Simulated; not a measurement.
**AsH₃ (singlet): one geometry, many settings at scale of all distances = 0.897**

Aim: run AsH₃ (singlet) at one geometry under a spread of methods and options, and see what each costs and gives.

Method: the settings change from run to run; program: unnamed code, Gaussian basis.

14 further runs of the same task are left out: 14 that didn't finish.

### Step 1. What is computed

The geometry derives from a PBE0/def2-TZVP stationary point (not a proven minimum). All distances are scaled together. No spin-orbit coupling is included. The filled d shell of As may be among the frozen orbitals whatever the setting's name suggests; the logs give the count.

4 atoms, charge 0, spin multiplicity 1.

Atoms are counted from 1 here; the program's logs count them from 0.

Bond lengths: As1–H2 1.365 Å, As1–H3 1.365 Å, As1–H4 1.365 Å. Angles: H2–As1–H3 92.0°, H2–As1–H4 92.0°, H3–As1–H4 92.0°.

### Step 2. CASSCF(4,4)/def2-SVP

Input file in.yaml:

```yaml
crystal:
  periodic: [false, false, false]
  atoms:
    - {symbol: As, position_ang: [0.000162, 0.000016, -0.029489]}
    - {symbol: H, position_ang: [1.129589, 0.012553, 0.736888]}
    - {symbol: H, position_ang: [-0.582023, 0.974879, 0.728007]}
    - {symbol: H, position_ang: [-0.559599, -0.988603, 0.727081]}
basis:
  gaussian: {orbitals: def2-SVP}
correlation: {active_space: {window: {electrons: 4, orbitals: 4}}}
```

Launch:

```
$ dft run in.yaml --threads 1 --pin off --events-out ev --progress --plain --max-ram 2393MiB
```

Log:

```text
Functional definition: HF
  name "HF"
  cite "Fock, Z. Phys. 61, 126 (1930) doi:10.1007/BF01340294"
  parent pbe
  exchange = exact_x
  correlation = 0
472 factors; integrals over basis functions are off by at most 9.8e-4 eV
mean field evaluation 1: about -60833.8533 eV, gradient 9.4e0 eV
mean field evaluation 2: about -60833.8624 eV, gradient 9.4e0 eV
mean field evaluation 4: about -60834.3386 eV, gradient 5.5e-1 eV
mean field evaluation 8: about -60834.3416 eV, gradient 1.6e-4 eV
mean field -60834.34155829 eV, -2235.6208172696 hartree, gradient 1.5e-6 eV, S^2 0.000000; 0 other end points of the search recorded, 0 dependent functions left out
reference -60834.34155829 eV, -2235.6208172696 hartree; 18, 18 occupied and 29, 29 virtual orbitals, 472 factors
state -60835.04788787 eV, -2235.6467744026 hartree
Total energy: -60835.04788787 eV, -2235.6467744026 hartree
```

It took 1.3 s on 1 thread of Arm Neoverse V1, shared host.

From the report: 36 determinants; active occupations 1.98, 1.98, 0.02, 0.02.

### Step 3. BCCD on RHF/6-31G

Edit in.yaml of step 2 so:

```diff
@@ -8,3 +8,5 @@
 basis:
-  gaussian: {orbitals: def2-SVP}
-correlation: {active_space: {window: {electrons: 4, orbitals: 4}}}
+  gaussian: {orbitals: 6-31G}
+magnetization: {spin_polarized: false}
+hamiltonian: {pseudopotentials: {relativity: none}}
+correlation: {method: bccd, electrons: outside_noble_gas}
```

Launched as before.

Log:

```text
Functional definition: HF
  name "HF"
  cite "Fock, Z. Phys. 61, 126 (1930) doi:10.1007/BF01340294"
  parent pbe
  exchange = exact_x
  correlation = 0
346 factors; integrals over basis functions are off by at most 5.0e-4 eV
mean field evaluation 1: about -60831.2547 eV, gradient 9.7e0 eV
mean field evaluation 2: about -60831.3001 eV, gradient 9.8e0 eV
mean field evaluation 4: about -60831.7554 eV, gradient 4.1e-1 eV
mean field evaluation 8: about -60831.7560 eV, gradient 2.0e-4 eV
mean field evaluation 16: about -60831.7560 eV, gradient 7.1e-7 eV
mean field -60831.75598096 eV, -2235.5257990551 hartree, gradient 7.1e-7 eV, S^2 0.000000; 0 other end points of the search recorded, 0 dependent functions left out
14 core orbitals not correlated: weight in the atoms' cores, before any rotation towards them, 0.999 or more for the frozen orbitals, at most 0.001 for the correlated occupied ones
reference -60831.75598096 eV, -2235.5257990551 hartree; 4, 4 occupied and 17, 17 virtual orbitals, 346 factors
second order -1.59935145 eV of doubles, -0.00000000 eV of singles
cycle   1  -1.95976237 eV  change   -3.6e-1 eV  update   4.5e-2
cycle   2  -2.11218772 eV  change   -1.5e-1 eV  update   1.7e-2
cycle   3  -2.11287265 eV  change   -6.8e-4 eV  update   3.2e-3
cycle   4  -2.11336015 eV  change   -4.9e-4 eV  update   5.4e-4
cycle   5  -2.11321791 eV  change    1.4e-4 eV  update   1.4e-4
cycle   6  -2.11320026 eV  change    1.8e-5 eV  update   3.7e-5
cycle   7  -2.11321080 eV  change   -1.1e-5 eV  update   7.1e-6
cycle   8  -2.11320759 eV  change    3.2e-6 eV  update   1.2e-6
Total energy: -60833.86918855 eV, -2235.6034580016 hartree
```

It took 0.42 s on 1 thread of Arm Neoverse V1, shared host.

From the report: correlation -2.1132 eV; largest double amplitude 0.04.

### Step 4. CCSDT(Q)/B/6-31G

Edit in.yaml of step 3 so:

```diff
@@ -10,3 +10,4 @@
 magnetization: {spin_polarized: false}
-hamiltonian: {pseudopotentials: {relativity: none}}
-correlation: {method: bccd, electrons: outside_noble_gas}
+hamiltonian: {xc: {name: PBE}}
+correlation: {method: ccsdt_q_b, electrons: outside_noble_gas}
+scf: {lower_state_search: light}
```

Same command.

Log:

```text
Functional definition: PBE
  name "PBE"
  cite "Perdew, Burke & Ernzerhof, Phys. Rev. Lett. 77, 3865 (1996) doi:10.1103/PhysRevLett.77.3865"
  parent pbe
  parameter kappa = 0.804
  parameter beta = 0.06672455060314922
  exchange = pbe_x(kappa = kappa, mu = beta*pi^2/3)
  correlation = pbe_c(beta = beta)
598 factors; integrals over basis functions are off by at most 3.5e-8 eV
mean field evaluation 1: about -60868.7415 eV, gradient 1.1e1 eV
mean field evaluation 2: about -60868.7300 eV, gradient 1.1e1 eV
mean field evaluation 4: about -60869.1308 eV, gradient 1.9e0 eV
mean field evaluation 8: about -60869.1375 eV, gradient 2.1e-3 eV
mean field -60869.13749400 eV, -2236.8995443213 hartree, gradient 4.1e-6 eV, S^2 0.000000; 0 other end points of the search recorded, 0 dependent functions left out
14 core orbitals not correlated: weight in the atoms' cores, before any rotation towards them, 0.998 or more for the frozen orbitals, at most 0.001 for the correlated occupied ones
reference -60831.45634484 eV, -2235.5147876307 hartree; 4, 4 occupied and 17, 17 virtual orbitals, 598 factors
second order -1.65690867 eV of doubles, -0.14406730 eV of singles
cycle   1  -2.14238012 eV  change   -3.5e-1 eV  update   4.4e-2
cycle   2  -2.30235562 eV  change   -1.6e-1 eV  update   1.6e-2
cycle   3  -2.30441107 eV  change   -2.1e-3 eV  update   2.9e-3
cycle   4  -2.30542035 eV  change   -1.0e-3 eV  update   6.3e-4
cycle   5  -2.30532911 eV  change    9.1e-5 eV  update   1.6e-4
cycle   6  -2.30528881 eV  change    4.0e-5 eV  update   3.0e-5
cycle   7  -2.30530110 eV  change   -1.2e-5 eV  update   1.1e-5
cycle   8  -2.30530008 eV  change    1.0e-6 eV  update   2.3e-6
cycle   9  -2.30529996 eV  change    1.2e-7 eV  update   5.0e-7
perturbative correction -0.00055690 eV, -0.0000204657 hartree
Total energy: -60833.76220169 eV, -2235.5995263072 hartree
```

Run time: 1.4 s. Hardware: 1 thread of Arm Neoverse V1, shared host.

From the report: correlation -2.3059 eV; T1 0.017; largest double amplitude 0.04. The orbitals are Kohn-Sham ones, so correlation energy and T1 don't compare with those on Hartree-Fock orbitals.

### Step 5. CASSCF(4,8)/6-31G

Edit in.yaml of step 4 so:

```diff
@@ -9,5 +9,3 @@
   gaussian: {orbitals: 6-31G}
-magnetization: {spin_polarized: false}
-hamiltonian: {xc: {name: PBE}}
-correlation: {method: ccsdt_q_b, electrons: outside_noble_gas}
-scf: {lower_state_search: light}
+correlation: {active_space: {window: {electrons: 4, orbitals: 8}}}
+output: {forces: true}
```

Same command.

Log:

```text
Functional definition: HF
  name "HF"
  cite "Fock, Z. Phys. 61, 126 (1930) doi:10.1007/BF01340294"
  parent pbe
  exchange = exact_x
  correlation = 0
346 factors; integrals over basis functions are off by at most 5.0e-4 eV
mean field evaluation 1: about -60831.2547 eV, gradient 9.7e0 eV
mean field evaluation 2: about -60831.3001 eV, gradient 9.8e0 eV
mean field evaluation 4: about -60831.7554 eV, gradient 4.1e-1 eV
mean field evaluation 8: about -60831.7560 eV, gradient 2.0e-4 eV
mean field -60831.75598096 eV, -2235.5257990551 hartree, gradient 7.2e-7 eV, S^2 0.000000; 0 other end points of the search recorded, 0 dependent functions left out
reference -60831.75598096 eV, -2235.5257990551 hartree; 18, 18 occupied and 17, 17 virtual orbitals, 346 factors
state -60832.72323219 eV, -2235.5613448824 hartree
the calculation of the forces begins
Total energy: -60832.72323219 eV, -2235.5613448824 hartree
Atom 0 at     0.000162     0.000016    -0.029489 Å, force     0.387773     0.007375    -6.247126 eV/Å
Atom 1 at     1.129589     0.012553     0.736888 Å, force     3.631936     0.040561     1.945025 eV/Å
Atom 2 at    -0.582023     0.974879     0.728007 Å, force    -2.048828     3.388612     2.152660 eV/Å
Atom 3 at    -0.559599    -0.988603     0.727081 Å, force    -1.970881    -3.436549     2.149441 eV/Å
Dipole moment:    -0.007855    -0.000215     0.266173 e Å
```

Run time: 4.2 s. Hardware: 1 thread of Arm Neoverse V1, shared host.

From the report: 784 determinants; active occupations 1.98, 1.97, 0.02, 0.02, 0.00, 0.00, 0.00, 0.00.

### Step 6. CCSDT on RHF/def2-SVP

Edit in.yaml of step 5 so:

```diff
@@ -8,4 +8,6 @@
 basis:
-  gaussian: {orbitals: 6-31G}
-correlation: {active_space: {window: {electrons: 4, orbitals: 8}}}
+  gaussian: {orbitals: def2-SVP}
+magnetization: {spin_polarized: false}
+hamiltonian: {pseudopotentials: {relativity: scalar}}
+correlation: {method: ccsdt, electrons: outside_noble_gas, diis_vectors: 4}
 output: {forces: true}
```

Launched as before.

Log:

```text
Functional definition: HF
  name "HF"
  cite "Fock, Z. Phys. 61, 126 (1930) doi:10.1007/BF01340294"
  parent pbe
  exchange = exact_x
  correlation = 0
807 factors; integrals over basis functions are off by at most 2.4e-7 eV
mean field evaluation 1: about -61362.4587 eV, gradient 9.3e0 eV
mean field evaluation 2: about -61362.4711 eV, gradient 9.3e0 eV
mean field evaluation 4: about -61362.9398 eV, gradient 5.6e-1 eV
mean field evaluation 8: about -61362.9422 eV, gradient 3.0e-4 eV
mean field evaluation 16: about -61362.9422 eV, gradient 3.2e-6 eV
mean field -61362.94221961 eV, -2255.0465332745 hartree, gradient 3.2e-6 eV, S^2 0.000000; 0 other end points of the search recorded, 0 dependent functions left out
14 core orbitals not correlated: weight in the atoms' cores, before any rotation towards them, 1.000 or more for the frozen orbitals, at most 0.000 for the correlated occupied ones
reference -61362.94221961 eV, -2255.0465332745 hartree; 4, 4 occupied and 29, 29 virtual orbitals, 807 factors
second order -3.40881629 eV of doubles, -0.00000000 eV of singles
cycle   1  -3.93466256 eV  change   -5.3e-1 eV  update   5.4e-2
cycle   2  -4.19005564 eV  change   -2.6e-1 eV  update   2.0e-2
cycle   3  -4.20509336 eV  change   -1.5e-2 eV  update   5.5e-3
cycle   4  -4.20388966 eV  change    1.2e-3 eV  update   2.0e-3
cycle   5  -4.20336329 eV  change    5.3e-4 eV  update   4.4e-4
cycle   6  -4.20311054 eV  change    2.5e-4 eV  update   1.2e-4
cycle   7  -4.20320554 eV  change   -9.5e-5 eV  update   3.9e-5
cycle   8  -4.20323292 eV  change   -2.7e-5 eV  update   1.5e-5
cycle   9  -4.20324433 eV  change   -1.1e-5 eV  update   3.4e-6
cycle  10  -4.20324145 eV  change    2.9e-6 eV  update   9.1e-7
cycle  11  -4.20324043 eV  change    1.0e-6 eV  update   3.3e-7
cycle  12  -4.20324007 eV  change    3.6e-7 eV  update   9.0e-8
the calculation of the forces begins
Total energy: -61367.14545968 eV, -2255.2009994982 hartree
Relativity: scalar
Atom 0 at     0.000162     0.000016    -0.029489 Å, force     0.035269     0.003435    -6.428156 eV/Å
Atom 1 at     1.129589     0.012553     0.736888 Å, force     3.550359     0.039527     2.162302 eV/Å
Atom 2 at    -0.582023     0.974879     0.728007 Å, force    -1.828046     3.063439     2.134382 eV/Å
Atom 3 at    -0.559599    -0.988603     0.727081 Å, force    -1.757583    -3.106401     2.131472 eV/Å
Dipole moment:    -0.000796    -0.000078     0.145085 e Å
```

Run time: 4.9 s. Hardware: 1 thread of Arm Neoverse V1, shared host.

From the report: correlation -4.2032 eV; T1 0.009; largest double amplitude 0.05.

(Part 1 of 2 ends here.)
